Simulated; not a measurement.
# Nb5Si3: one candidate structure, part 2 of 3

Aim: relax Nb5Si3 from this start, structure reported for this formula (P6_3/mcm, No. 193), and see where it ends.

DFT PBE, scalar-relativistic, plane waves, PAW. Earlier steps stand in the parts before.

### Step 3. The relaxation

Changes to input.yaml since step 2:

```diff
@@ -25,3 +25,3 @@
 kpoints:
-  mp_grid: { grid: [3, 3, 4] }
+  mp_grid: { grid: [6, 6, 8] }
 hamiltonian:
@@ -30,3 +30,2 @@
   occupations: { method: gaussian, width: 0.1 }
-  lower_state_search: "off"
 output:
@@ -35 +34,6 @@
   eigenvalues: true
+relax:
+  adjacent_minimum: "off"
+  f_tol: 0.01
+  max_steps: 80
+  cell: { stress_tol: 0.05 }
```

The run is started by

```sh
dft run input.yaml --threads 1 --pin off --max-ram 2560MiB --backend cpu --events-out ev --progress --plain --runs-dir out
```

The program printed:

```text
Warning: RAYON_NUM_THREADS=1 ignored (pool sized by the plan → 1); use --threads N
Engine: dft, aarch64-unknown-linux-gnu
Pseudopotentials: kind: paw
Pseudopotential: Nb, paw, valence charge 13, recommended cutoff 420 eV (normal), Nb.paw
Pseudopotential: Si, paw, valence charge 4, recommended cutoff 420 eV (normal), Si.paw
Functional definition: PBE
  parameter kappa = 0.804
  parameter beta = 0.06672455060314922
  exchange = pbe_x(kappa = kappa, mu = beta*pi^2/3)
  correlation = pbe_c(beta = beta)
Crystal: 16 atoms, lattice volume = 258.160 Å³
Basis set: ecut = 420 eV, 5129 PW (Γ), exchange–correlation on 108×108×72 points (8 copies of the dense FFT grid, shifted against one another)
Bands: 93, of which v1, the nominal top of the filled ones, is band 77 counted from 1 (76 counted from 0)
Symmetry: 24 space group operations
Space group: P63/mcm (ITA 193), of the structure as read, at distance tolerance 6.4e-5 Å
k-points: 35 of 288
Non-local potential: Nb, projectors of the file, l = 0: 3, l = 1: 2, l = 2: 2, l = 3: 1
Non-local potential: Si, projectors of the file, l = 0: 2, l = 1: 2, l = 2: 2
PAW form: soft (Blöchl's): semilocal exchange-correlation on the pseudo side does not see the compensation charge
PAW one-centre angular grid: Nb, 590 points (default); XC on 64 Gauss nodes
PAW one-centre angular grid: Si, 110 points (default); XC on 64 Gauss nodes
Initial density: superposition of atomic densities (neutral atoms: chi_scale 0, normalization atom), corrected by the library's trained network
Initial wavefunctions: pseudopotential atomic-orbital guess
Functional: x = pbe(κ = 0.804, μ = 0.2195149727645171), c = pbe(β = 0.06672455060314922)
SCF iter   1: F=—  HF=-49347.210524 eV  |F-HF|=—  |Δ(HF+E_count)|=         —  Δρ=4.49e-3  dr2=6.77e-2  ethr=1.77e-3  ⟨swp⟩=5.5  Hψ=12655  notcnv=0
preconditioner: auto → Kerker (q_TF=auto, 2.503 Å⁻¹)  [metal: Δε(μ)=0.019 eV  Ē_g=4.930 eV  σ=0.100 eV  W_gap=0.11  n_scr=58 (ndim 8)  ℏωp=19.9 eV  f_vac=0.000  D(μ)=8.40/eV (n_scr^D=58)]
SCF iter   2: F=—  HF=-49347.201195 eV  |F-HF|=—  |Δ(HF+E_count)|=   9.33e-3  Δρ=2.65e-3  dr2=2.91e-2  ethr=4.39e-5  ⟨swp⟩=1.9  Hψ=3827  notcnv=0
SCF iter   3: F=—  HF=-49347.196390 eV  |F-HF|=—  |Δ(HF+E_count)|=   4.81e-3  Δρ=4.32e-4  dr2=7.73e-4  ethr=1.89e-5  ⟨swp⟩=2.0  Hψ=3724  notcnv=0
SCF iter   4: F=—  HF=-49347.196246 eV  |F-HF|=—  |Δ(HF+E_count)|=   1.43e-4  Δρ=1.64e-4  dr2=8.10e-5  ethr=5.02e-7  ⟨swp⟩=2.0  Hψ=4073  notcnv=0
SCF iter   5: F=—  HF=-49347.196236 eV  |F-HF|=—  |Δ(HF+E_count)|=   9.87e-6  Δρ=3.47e-5  dr2=4.01e-6  ethr=5.26e-8  ⟨swp⟩=2.0  Hψ=3863  notcnv=0
SCF iter   6: F=—  HF=-49347.196236 eV  |F-HF|=—  |Δ(HF+E_count)|=   5.69e-7  Δρ=7.72e-6  dr2=1.88e-7  ethr=2.60e-9  ⟨swp⟩=2.0  Hψ=4111  notcnv=0
SCF iter   7: F=-49347.196236 eV  HF=-49347.196236 eV  |F-HF|=6.26e-10  |Δ(HF+E_count)|=   1.96e-8  Δρ=1.53e-6  dr2=6.16e-9  ethr=6.49e-11  ⟨swp⟩=9.8  Hψ=12197  notcnv=0
SCF 1 converged in 7 iterations: F = -49347.196236 eV  dr2 = 6.16e-9
relax step   1: F+E_penalty+E_count = -49347.19623585 eV  Δ(F+E_penalty+E_count) = +0.000e0 eV  max|allowed force component| = 3.024e-1 eV/Å  Δτ_max = 0.0000 Å  P = +2.870 GPa  Ω = 258.160 Å³  (7 SCF iters, dr2 threshold 1.00e-7 eV, accepted)
Crystal: 16 atoms, lattice volume = 267.419 Å³
Basis set: ecut = 420 eV, 5183 PW (Γ), exchange–correlation on 108×108×72 points (8 copies of the dense FFT grid, shifted against one another)
Initial density: handed on by an earlier stage of this run
Initial wavefunctions: those handed on with the density
iter 1 solved again at ethr=2.81e-5 eV; its pass at ethr=3.10e-3 eV (dr2=4.33e-2 eV) is discarded
SCF iter   1: F=—  HF=-49347.183182 eV  |F-HF|=—  |Δ(HF+E_count)|=         —  Δρ=3.04e-3  dr2=4.22e-2  ethr=2.81e-5  ⟨swp⟩=1.1  Hψ=15226  notcnv=0
preconditioner: auto → Kerker (q_TF=auto, 2.489 Å⁻¹)  [metal: Δε(μ)=0.004 eV  Ē_g=4.792 eV  σ=0.100 eV  W_gap=0.02  n_scr=58 (ndim 8)  ℏωp=19.5 eV  f_vac=0.000  D(μ)=8.73/eV (n_scr^D=58)]
SCF iter   2: F=—  HF=-49347.177086 eV  |F-HF|=—  |Δ(HF+E_count)|=   6.10e-3  Δρ=1.88e-3  dr2=1.72e-2  ethr=2.74e-5  ⟨swp⟩=1.0  Hψ=3255  notcnv=0
SCF iter   3: F=—  HF=-49347.173754 eV  |F-HF|=—  |Δ(HF+E_count)|=   3.33e-3  Δρ=2.10e-4  dr2=1.74e-4  ethr=1.12e-5  ⟨swp⟩=2.0  Hψ=4551  notcnv=0
SCF iter   4: F=—  HF=-49347.173824 eV  |F-HF|=—  |Δ(HF+E_count)|=   6.96e-5  Δρ=5.33e-5  dr2=1.75e-5  ethr=1.13e-7  ⟨swp⟩=2.0  Hψ=4429  notcnv=0
iter 5 did not close the SCF: its close was put off for the readings that it lacked (scf_convergence_deferred on its scf_iter line)
SCF iter   5: F=-49347.173821 eV  HF=-49347.173821 eV  |F-HF|=3.46e-7  |Δ(HF+E_count)|=   2.38e-6  Δρ=1.31e-5  dr2=6.72e-7  ethr=1.13e-8  ⟨swp⟩=2.0  Hψ=4284  notcnv=0
SCF iter   6: F=-49347.173821 eV  HF=-49347.173821 eV  |F-HF|=1.70e-8  |Δ(HF+E_count)|=   1.17e-7  Δρ=3.21e-6  dr2=4.31e-8  ethr=4.36e-10  ⟨swp⟩=4.4  Hψ=12325  notcnv=0
the search or the solves at the SCF's close seem to have found levels that the self-consistency loop had missed (the run counts 1). By its estimate they hold under 1e-12 electrons; where the run keeps them, the occupations were computed again with them
SCF 2 converged in 6 iterations: F = -49347.173821 eV  dr2 = 4.31e-8
relax step   2: F+E_penalty+E_count = -49347.17382119 eV  Δ(F+E_penalty+E_count) = +2.241e-2 eV  max|allowed force component| = 1.509e-1 eV/Å  Δτ_max = 0.0243 Å  P = -3.499 GPa  Ω = 267.419 Å³  energy of the carried Pulay correction = -1.797e-3 eV  (6 SCF iters, dr2 threshold 1.60e-6 eV, rejected (line search))
Crystal: 16 atoms, lattice volume = 262.256 Å³
Basis set: ecut = 420 eV, 5177 PW (Γ), exchange–correlation on 108×108×72 points (8 copies of the dense FFT grid, shifted against one another)
iter 1 solved again at ethr=9.42e-6 eV; its pass at ethr=3.10e-3 eV (dr2=1.45e-2 eV) is discarded
SCF iter   1: F=—  HF=-49347.250610 eV  |F-HF|=—  |Δ(HF+E_count)|=         —  Δρ=2.06e-3  dr2=1.51e-2  ethr=9.42e-6  ⟨swp⟩=1.3  Hψ=14838  notcnv=0
preconditioner: auto → Kerker (q_TF=auto, 2.497 Å⁻¹)  [metal: Δε(μ)=0.039 eV  Ē_g=4.880 eV  σ=0.100 eV  W_gap=0.22  n_scr=58 (ndim 8)  ℏωp=19.7 eV  f_vac=0.000  D(μ)=9.12/eV (n_scr^D=58)]
SCF iter   2: F=—  HF=-49347.248931 eV  |F-HF|=—  |Δ(HF+E_count)|=   1.68e-3  Δρ=1.28e-3  dr2=6.57e-3  ethr=9.42e-6  ⟨swp⟩=1.0  Hψ=3255  notcnv=0
SCF iter   3: F=—  HF=-49347.247865 eV  |F-HF|=—  |Δ(HF+E_count)|=   1.07e-3  Δρ=1.45e-4  dr2=8.24e-5  ethr=4.27e-6  ⟨swp⟩=2.0  Hψ=4504  notcnv=0
SCF iter   4: F=—  HF=-49347.247940 eV  |F-HF|=—  |Δ(HF+E_count)|=   7.41e-5  Δρ=3.49e-5  dr2=7.60e-6  ethr=5.35e-8  ⟨swp⟩=2.0  Hψ=4582  notcnv=0
SCF iter   5: F=—  HF=-49347.247895 eV  |F-HF|=—  |Δ(HF+E_count)|=   4.45e-5  Δρ=9.37e-6  dr2=2.89e-7  ethr=4.93e-9  ⟨swp⟩=2.0  Hψ=4267  notcnv=0
SCF iter   6: F=—  HF=-49347.247895 eV  |F-HF|=—  |Δ(HF+E_count)|=   3.85e-8  Δρ=2.38e-6  dr2=1.65e-8  ethr=1.88e-10  ⟨swp⟩=2.0  Hψ=4406  notcnv=0
SCF iter   7: F=—  HF=-49347.247895 eV  |F-HF|=—  |Δ(HF+E_count)|=   1.18e-9  Δρ=5.35e-7  dr2=7.69e-10  ethr=1.07e-11  ⟨swp⟩=2.0  Hψ=3762  notcnv=0
SCF iter   8: F=-49347.247895 eV  HF=-49347.247895 eV  |F-HF|=0.00e0  |Δ(HF+E_count)|=  7.28e-11  Δρ=7.72e-8  dr2=1.10e-11  ethr=1.00e-12  ⟨swp⟩=6.0  Hψ=12156  notcnv=0
SCF 3 converged in 8 iterations: F = -49347.247895 eV  dr2 = 1.10e-11
relax step   3: F+E_penalty+E_count = -49347.24789500 eV  Δ(F+E_penalty+E_count) = -5.166e-2 eV  max|allowed force component| = 4.094e-2 eV/Å  Δτ_max = 0.0185 Å  P = -0.254 GPa  Ω = 262.256 Å³  energy of the carried Pulay correction = -8.030e-4 eV  (8 SCF iters, accepted)
[... 12 lines left out ...]
relax step   4: F+E_penalty+E_count = -49347.24869356 eV  Δ(F+E_penalty+E_count) = -7.986e-4 eV  max|allowed force component| = 4.982e-3 eV/Å  Δτ_max = 0.0033 Å  P = +0.000 GPa  Ω = 261.887 Å³  energy of the carried Pulay correction = -7.311e-4 eV  (6 SCF iters, dr2 threshold 2.62e-7 eV, accepted)
Initial wavefunctions: pseudopotential atomic-orbital guess (no wavefunctions were taken with the density)
iter 1 solved again at ethr=2.24e-7 eV; its pass at ethr=3.10e-3 eV (dr2=3.44e-4 eV) is discarded
SCF iter   1: F=—  HF=-49347.249394 eV  |F-HF|=—  |Δ(HF+E_count)|=         —  Δρ=3.60e-5  dr2=2.05e-7  ethr=2.24e-7  ⟨swp⟩=3.3  Hψ=19852  notcnv=0
eigensolver tolerance schedule: the retry pair's looser diagonalisation over-reported the residual by 1675.60 of it (diagonalisation noise at 0.14 of the residual, at the tolerance the schedule requests for it); recorded, not acted on — ethr = c·dr2/N_el stays at c = 1.0e-1
preconditioner: auto → Kerker (q_TF=auto, 2.497 Å⁻¹)  [metal: Δε(μ)=0.029 eV  Ē_g=4.883 eV  σ=0.100 eV  W_gap=0.16  n_scr=58 (ndim 8)  ℏωp=19.7 eV  f_vac=0.000  D(μ)=9.07/eV (n_scr^D=58)]
SCF iter   2: F=—  HF=-49347.249429 eV  |F-HF|=—  |Δ(HF+E_count)|=   3.55e-5  Δρ=1.82e-5  dr2=4.83e-8  ethr=1.33e-10  ⟨swp⟩=3.0  Hψ=6523  notcnv=0
SCF iter   3: F=—  HF=-49347.249431 eV  |F-HF|=—  |Δ(HF+E_count)|=   1.25e-6  Δρ=1.33e-6  dr2=7.96e-10  ethr=3.14e-11  ⟨swp⟩=2.8  Hψ=6032  notcnv=0
iter 4 did not close the SCF: its close was put off for the readings that it lacked (scf_convergence_deferred on its scf_iter line)
SCF iter   4: F=-49347.249431 eV  HF=-49347.249431 eV  |F-HF|=7.28e-12  |Δ(HF+E_count)|=   2.87e-9  Δρ=3.12e-7  dr2=6.83e-11  ethr=1.00e-12  ⟨swp⟩=2.1  Hψ=4459  notcnv=0
iter 5 did not close the SCF: its close was put off for the readings that it lacked (scf_convergence_deferred on its scf_iter line)
SCF iter   5: F=-49347.249431 eV  HF=-49347.249431 eV  |F-HF|=0.00e0  |Δ(HF+E_count)|=  2.18e-11  Δρ=4.19e-8  dr2=1.98e-12  ethr=1.00e-12  ⟨swp⟩=1.0  Hψ=3255  notcnv=0
iter 6 did not close the SCF: its close was put off for the readings that it lacked (scf_convergence_deferred on its scf_iter line)
SCF iter   6: F=-49347.249431 eV  HF=-49347.249431 eV  |F-HF|=0.00e0  |Δ(HF+E_count)|=  1.46e-11  Δρ=5.81e-9  dr2=7.35e-14  ethr=1.00e-12  ⟨swp⟩=1.0  Hψ=3255  notcnv=0
iter 7 did not close the SCF: its close was put off for the readings that it lacked (scf_convergence_deferred on its scf_iter line)
SCF iter   7: F=-49347.249431 eV  HF=-49347.249431 eV  |F-HF|=7.28e-12  |Δ(HF+E_count)|=  7.28e-12  Δρ=9.06e-10  dr2=1.29e-15  ethr=1.00e-12  ⟨swp⟩=1.0  Hψ=3255  notcnv=0
SCF iter   8: F=-49347.249431 eV  HF=-49347.249431 eV  |F-HF|=0.00e0  |Δ(HF+E_count)|=  7.28e-12  Δρ=3.40e-10  dr2=3.69e-16  ethr=1.00e-12  ⟨swp⟩=1.9  Hψ=7199  notcnv=0
SCF 5 converged in 8 iterations: F = -49347.249431 eV  dr2 = 3.69e-16
relax step   5: F+E_penalty+E_count = -49347.24943067 eV  Δ(F+E_penalty+E_count) = -7.371e-4 eV  max|allowed force component| = 4.971e-3 eV/Å  Δτ_max = 0.0000 Å  P = +0.002 GPa  Ω = 261.887 Å³  stress off target by 4.16e-2 GPa  SCF on the basis re-selected at this cell (its energy is not comparable with the rows above)  (8 SCF iters)
basis re-selected at this cell: Δ(F+E_penalty+E_count) = -7.371e-4 eV, ΔP = +0.001 GPa vs the last step (what re-selecting the basis moved, of the pressure what is left beyond the Pulay correction that the steps carried, after the strain that the cell walked since its last selection, with what the two solves' SCF thresholds leave and, on support functions, any second-order correction that the steps lacked; it is no measure of the basis error at this ecutwfc). This SCF's stress stands 4.16e-2 GPa from its target on what of the cell is left free (relax.cell.stress_tol is 5.00e-2 GPa) and its largest allowed force component is 4.97e-3 eV/Å (relax.f_tol is 1.00e-2 eV/Å): within both
SCF converged after 8 iterations
Free energy (F): -49347.249431 eV
Harris-Foulkes:  -49347.249431 eV  (|F-HF|=0.00e0)
Internal energy: -49347.204104 eV  (E = F + TS)
E sigma→0 (E₀):  -49347.226767 eV
Entropy (-TS):   -0.045327 eV (-2.833 meV/atom)
Fermi energy:    15.844356 eV
--- Per-component energies (eV) ---
  E_band       = -756.734696
  E_kinetic    = 4199.747757
  E_local      = -8198.695415  (includes V_loc(G=0)·N_el)
  E_nonlocal   = 1344.924371
  E_hartree    = 2704.045958
  E_xc         = -2097.025800
  E_vxc        = -2424.264469  (∫ρ·V_xc dr)
  E_paw        = -33808.714729  (= ΣΔE_a)
  E_vpaw       = -1086.538959  (= ΣTr[D̂ρ^β])
  E_aug_tail   = 0.000100  (compensation charges beyond the density's cutoff)
  E_ewald      = -13491.486347
  E_smearing   = -0.045327  (= −TS)
  E_closure    = 0.000000  (closes the sum)
  Σ components = -49347.249431   (vs F -49347.249431, Δ=0.00e0)
--- Forces (eV/Å), atoms counted from 1 ---
  atom   1  Nb    -0.00497133     0.00000000     0.00000000
  atom   2  Nb    -0.00248566    -0.00430529     0.00000000
  atom   3  Nb     0.00248566    -0.00430529     0.00000000
  atom   4  Nb     0.00497133     0.00000000    -0.00000000
  atom   5  Nb     0.00248566     0.00430529    -0.00000000
  atom   6  Nb    -0.00248566     0.00430529    -0.00000000
  atom   7  Nb     0.00000000    -0.00000000    -0.00000000
  atom   8  Nb     0.00000000     0.00000000     0.00000000
  atom   9  Nb    -0.00000000     0.00000000     0.00000000
  atom  10  Nb    -0.00000000    -0.00000000    -0.00000000
  atom  11  Si    -0.00162208     0.00000000     0.00000000
  atom  12  Si    -0.00081104    -0.00140477    -0.00000000
  atom  13  Si     0.00081104    -0.00140477    -0.00000000
  atom  14  Si     0.00162208    -0.00000000     0.00000000
  atom  15  Si     0.00081104     0.00140477     0.00000000
  atom  16  Si    -0.00081104     0.00140477     0.00000000
  max |Σ_I F_I| component: 6.07e-18 eV/Å
--- Stress (GPa, compression-positive) ---
       -0.018494       0.000000       0.000000
       -0.000000      -0.018494       0.000000
        0.000000       0.000000       0.041566
  P = ⅓ Tr σ = 0.0015 GPa (0.015 kbar)
--- Band table (eV; the first three rows and the last of 35) ---
  k-point 0: bands = ["-39.0223", "-38.9883", "-38.9883", "-38.9688", "-38.9657", "-38.9657", "-38.8220", "-38.8151", "-38.5690", "-38.5685", "-15.7710", "-15.7709", "-15.3020", "-15.3020", "-15.2310", "-15.1956", "-15.1956", "-15.1771", "-15.1408", "-15.1408", "-15.1341", "-15.0759", "-15.0759", "-15.0692", "-15.0393", "-15.0393", "-14.9934", "-14.9934", "-14.9693", "-14.8746", "-14.8309", "-14.8309", "-14.8124", "-14.8124", "-14.7254", "-14.7254", "-14.7089", "-14.7089", "-13.9536", "-13.9524", "5.4479", "7.2489", "7.2489", "8.1501", "8.1501", "8.5610", "10.4243", "10.8452", "11.1979", "11.1979", "11.5046", "11.5046", "11.9080", "12.1262", "12.1262", "12.6583", "12.6583", "13.1368", "13.4229", "13.4623", "13.4623", "13.6231", "13.6231", "13.6750", "13.6750", "13.8186", "13.8813", "13.9454", "14.0623", "14.0623", "14.4118", "14.7812", "15.2860", "15.2860", "15.6365", "15.6365", "15.9427", "16.0743", "16.2808", "16.2808", "16.6327", "17.3805", "17.3805", "17.5389", "17.5389", "17.8950", "17.8950", "18.0549", "18.0549", "18.4754", "18.5888", "18.8555", "18.8555"]
  k-point 1: bands = ["-39.0200", "-38.9874", "-38.9874", "-38.9707", "-38.9665", "-38.9665", "-38.8126", "-38.8063", "-38.5788", "-38.5784", "-15.7102", "-15.7101", "-15.3100", "-15.3100", "-15.2218", "-15.2069", "-15.2069", "-15.1770", "-15.1297", "-15.1216", "-15.1216", "-15.0811", "-15.0811", "-15.0667", "-15.0358", "-15.0358", "-14.9771", "-14.9771", "-14.9731", "-14.8860", "-14.8302", "-14.8302", "-14.8125", "-14.8125", "-14.7324", "-14.7324", "-14.7179", "-14.7179", "-14.0278", "-14.0271", "5.5377", "7.2973", "7.2973", "8.1565", "8.1565", "8.3546", "10.5453", "11.0414", "11.1068", "11.1068", "11.5352", "11.5352", "12.0182", "12.2356", "12.2356", "12.6873", "12.6873", "13.2338", "13.2666", "13.4562", "13.4562", "13.5352", "13.5352", "13.5657", "13.5657", "13.7924", "13.7974", "14.0803", "14.1328", "14.1328", "14.4097", "14.8839", "15.3229", "15.3229", "15.6185", "15.6185", "15.6308", "16.1059", "16.3261", "16.3261", "16.9483", "17.3435", "17.3435", "17.3500", "17.3500", "17.8196", "17.8196", "18.0980", "18.0980", "18.2576", "18.4721", "18.7915", "18.7915"]
  k-point 2: bands = ["-39.0137", "-38.9849", "-38.9849", "-38.9761", "-38.9690", "-38.9690", "-38.7858", "-38.7807", "-38.6065", "-38.6064", "-15.5381", "-15.5367", "-15.3214", "-15.3214", "-15.2380", "-15.2380", "-15.1949", "-15.1777", "-15.1180", "-15.0813", "-15.0813", "-15.0788", "-15.0788", "-15.0569", "-15.0240", "-15.0240", "-14.9817", "-14.9512", "-14.9512", "-14.9178", "-14.8273", "-14.8273", "-14.8119", "-14.8119", "-14.7512", "-14.7512", "-14.7422", "-14.7422", "-14.2359", "-14.2348", "5.7982", "7.4354", "7.4354", "7.8736", "8.1452", "8.1452", "10.8766", "10.9825", "10.9825", "11.4950", "11.5790", "11.5790", "12.3071", "12.4496", "12.4496", "12.7313", "12.7313", "12.8858", "13.2604", "13.2604", "13.3150", "13.4055", "13.4055", "13.5538", "13.5538", "13.6538", "13.8821", "14.1594", "14.1594", "14.2916", "14.4718", "15.1173", "15.2239", "15.4092", "15.4092", "15.5807", "15.5807", "16.1754", "16.4597", "16.4597", "17.0827", "17.0827", "17.2481", "17.2481", "17.4430", "17.6598", "17.6598", "17.7899", "18.0005", "18.0005", "18.4063", "18.5141", "18.5141"]
  k-point 34: bands = ["-38.9917", "-38.9917", "-38.9784", "-38.9784", "-38.9784", "-38.9784", "-38.6960", "-38.6960", "-38.6960", "-38.6960", "-15.2618", "-15.2618", "-15.2618", "-15.2618", "-15.2098", "-15.2098", "-15.1406", "-15.1406", "-15.0789", "-15.0789", "-15.0592", "-15.0592", "-15.0592", "-15.0592", "-14.9980", "-14.9980", "-14.9980", "-14.9980", "-14.8331", "-14.8331", "-14.8331", "-14.8331", "-14.7931", "-14.7931", "-14.7834", "-14.7834", "-14.7804", "-14.7804", "-14.7804", "-14.7804", "7.4178", "7.4178", "7.4178", "7.4178", "7.4849", "7.4849", "10.9300", "10.9300", "11.2377", "11.2377", "11.2377", "11.2377", "12.8526", "12.8526", "12.9212", "12.9212", "12.9212", "12.9212", "13.5058", "13.5058", "13.5058", "13.5058", "13.6611", "13.6611", "14.2666", "14.2666", "14.2666", "14.2666", "14.5589", "14.5589", "14.5708", "14.5708", "15.4714", "15.4714", "15.4714", "15.4714", "15.6822", "15.6822", "16.4550", "16.4550", "16.5865", "16.5865", "16.6596", "16.6596", "16.6596", "16.6596", "17.0554", "17.0554", "17.0554", "17.0554", "18.1878", "18.1878", "18.1878"]
--- Relaxed structure (4 steps of the walk, 3 accepted, 1 SCFs on fresh bases) ---
  F+E_penalty+E_count = -49347.24943067 eV   max|allowed force component| = 4.971e-3 eV/Å   (the final SCF, on the basis selected at the relaxed cell)
  cell:  # Å, volume = 261.8866 Å³
    - [7.571200194389495, 2.43609673521036e-33, 0.0]
    - [-3.7856000971947474, 6.556851705478983, -1.3160057130719717e-34]
    - [0.0, -1.0584315139210767e-34, 5.2753736270001745]
  atoms:
    - { symbol: Nb, position: [0.2504031005493422, 3.322528259936728e-20, 0.25000000000000006] }
    - { symbol: Nb, position: [0.2504031005493422, 0.2504031005493422, 0.7500000000000001] }
    - { symbol: Nb, position: [2.017796729024386e-36, 0.2504031005493422, 0.25000000000000006] }
    - { symbol: Nb, position: [0.7495968994506578, 3.322528259936718e-20, 0.7500000000000001] }
    - { symbol: Nb, position: [0.7495968994506579, 0.7495968994506579, 0.25000000000000006] }
    - { symbol: Nb, position: [5.551115123125783e-17, 0.7495968994506579, 0.7500000000000001] }
    - { symbol: Nb, position: [0.3333333333333333, 0.6666666666666667, -7.500091394453869e-35] }
    - { symbol: Nb, position: [0.6666666666666667, 0.3333333333333333, 0.5000000000000001] }
    - { symbol: Nb, position: [0.6666666666666667, 0.3333333333333333, 4.4970516267894126e-36] }
    - { symbol: Nb, position: [0.3333333333333333, 0.6666666666666667, 0.5000000000000001] }
    - { symbol: Si, position: [0.6071087081109402, 3.322528259936722e-20, 0.25000000000000006] }
    - { symbol: Si, position: [0.6071087081109403, 0.6071087081109403, 0.7500000000000001] }
    - { symbol: Si, position: [5.551115123125783e-17, 0.6071087081109403, 0.25000000000000006] }
    - { symbol: Si, position: [0.39289129188905975, 3.322528259936724e-20, 0.7500000000000001] }
    - { symbol: Si, position: [0.3928912918890597, 0.3928912918890597, 0.25000000000000006] }
    - { symbol: Si, position: [-2.7755575615628914e-17, 0.3928912918890597, 0.7500000000000001] }
```

Wall time 6.5 min (1 thread of Arm Neoverse V1, shared host); peak memory 0.9 GiB.

Relaxation path:

```csv
step,E - E(step 1) (eV/cell),largest force component (eV/Å),pressure (GPa),volume (Å³)
1,0.0000,0.3024,2.87,258.16
2,0.0224,0.1509,-3.50,267.42
3,-0.0517,0.0409,-0.25,262.26
4,-0.0525,0.0050,0.00,261.89
5,-0.0532,0.0050,0.00,261.89
```

Step 1 is the start. Step 5 repeats the geometry before it on a plane-wave basis chosen anew for that cell, so its energy need not be comparable with the rows above. Step 2 was tried and not accepted.

|  | before | after | change |
| --- | --- | --- | --- |
| a (Å) | 7.536 | 7.571 | +0.5 % |
| b (Å) | 7.536 | 7.571 | +0.5 % |
| c (Å) | 5.249 | 5.275 | +0.5 % |
| volume (Å³/atom) | 16.14 | 16.37 | +1.4 % |
| shortest distance (Å) | 2.579 | 2.608 | +1.1 % |
| space group (0.01 Å) | P6_3/mcm | P6_3/mcm | same |

The run keeps the 24 symmetry operations of the start, so it could not have lowered the symmetry.

(Continued in part 3 of 3.)
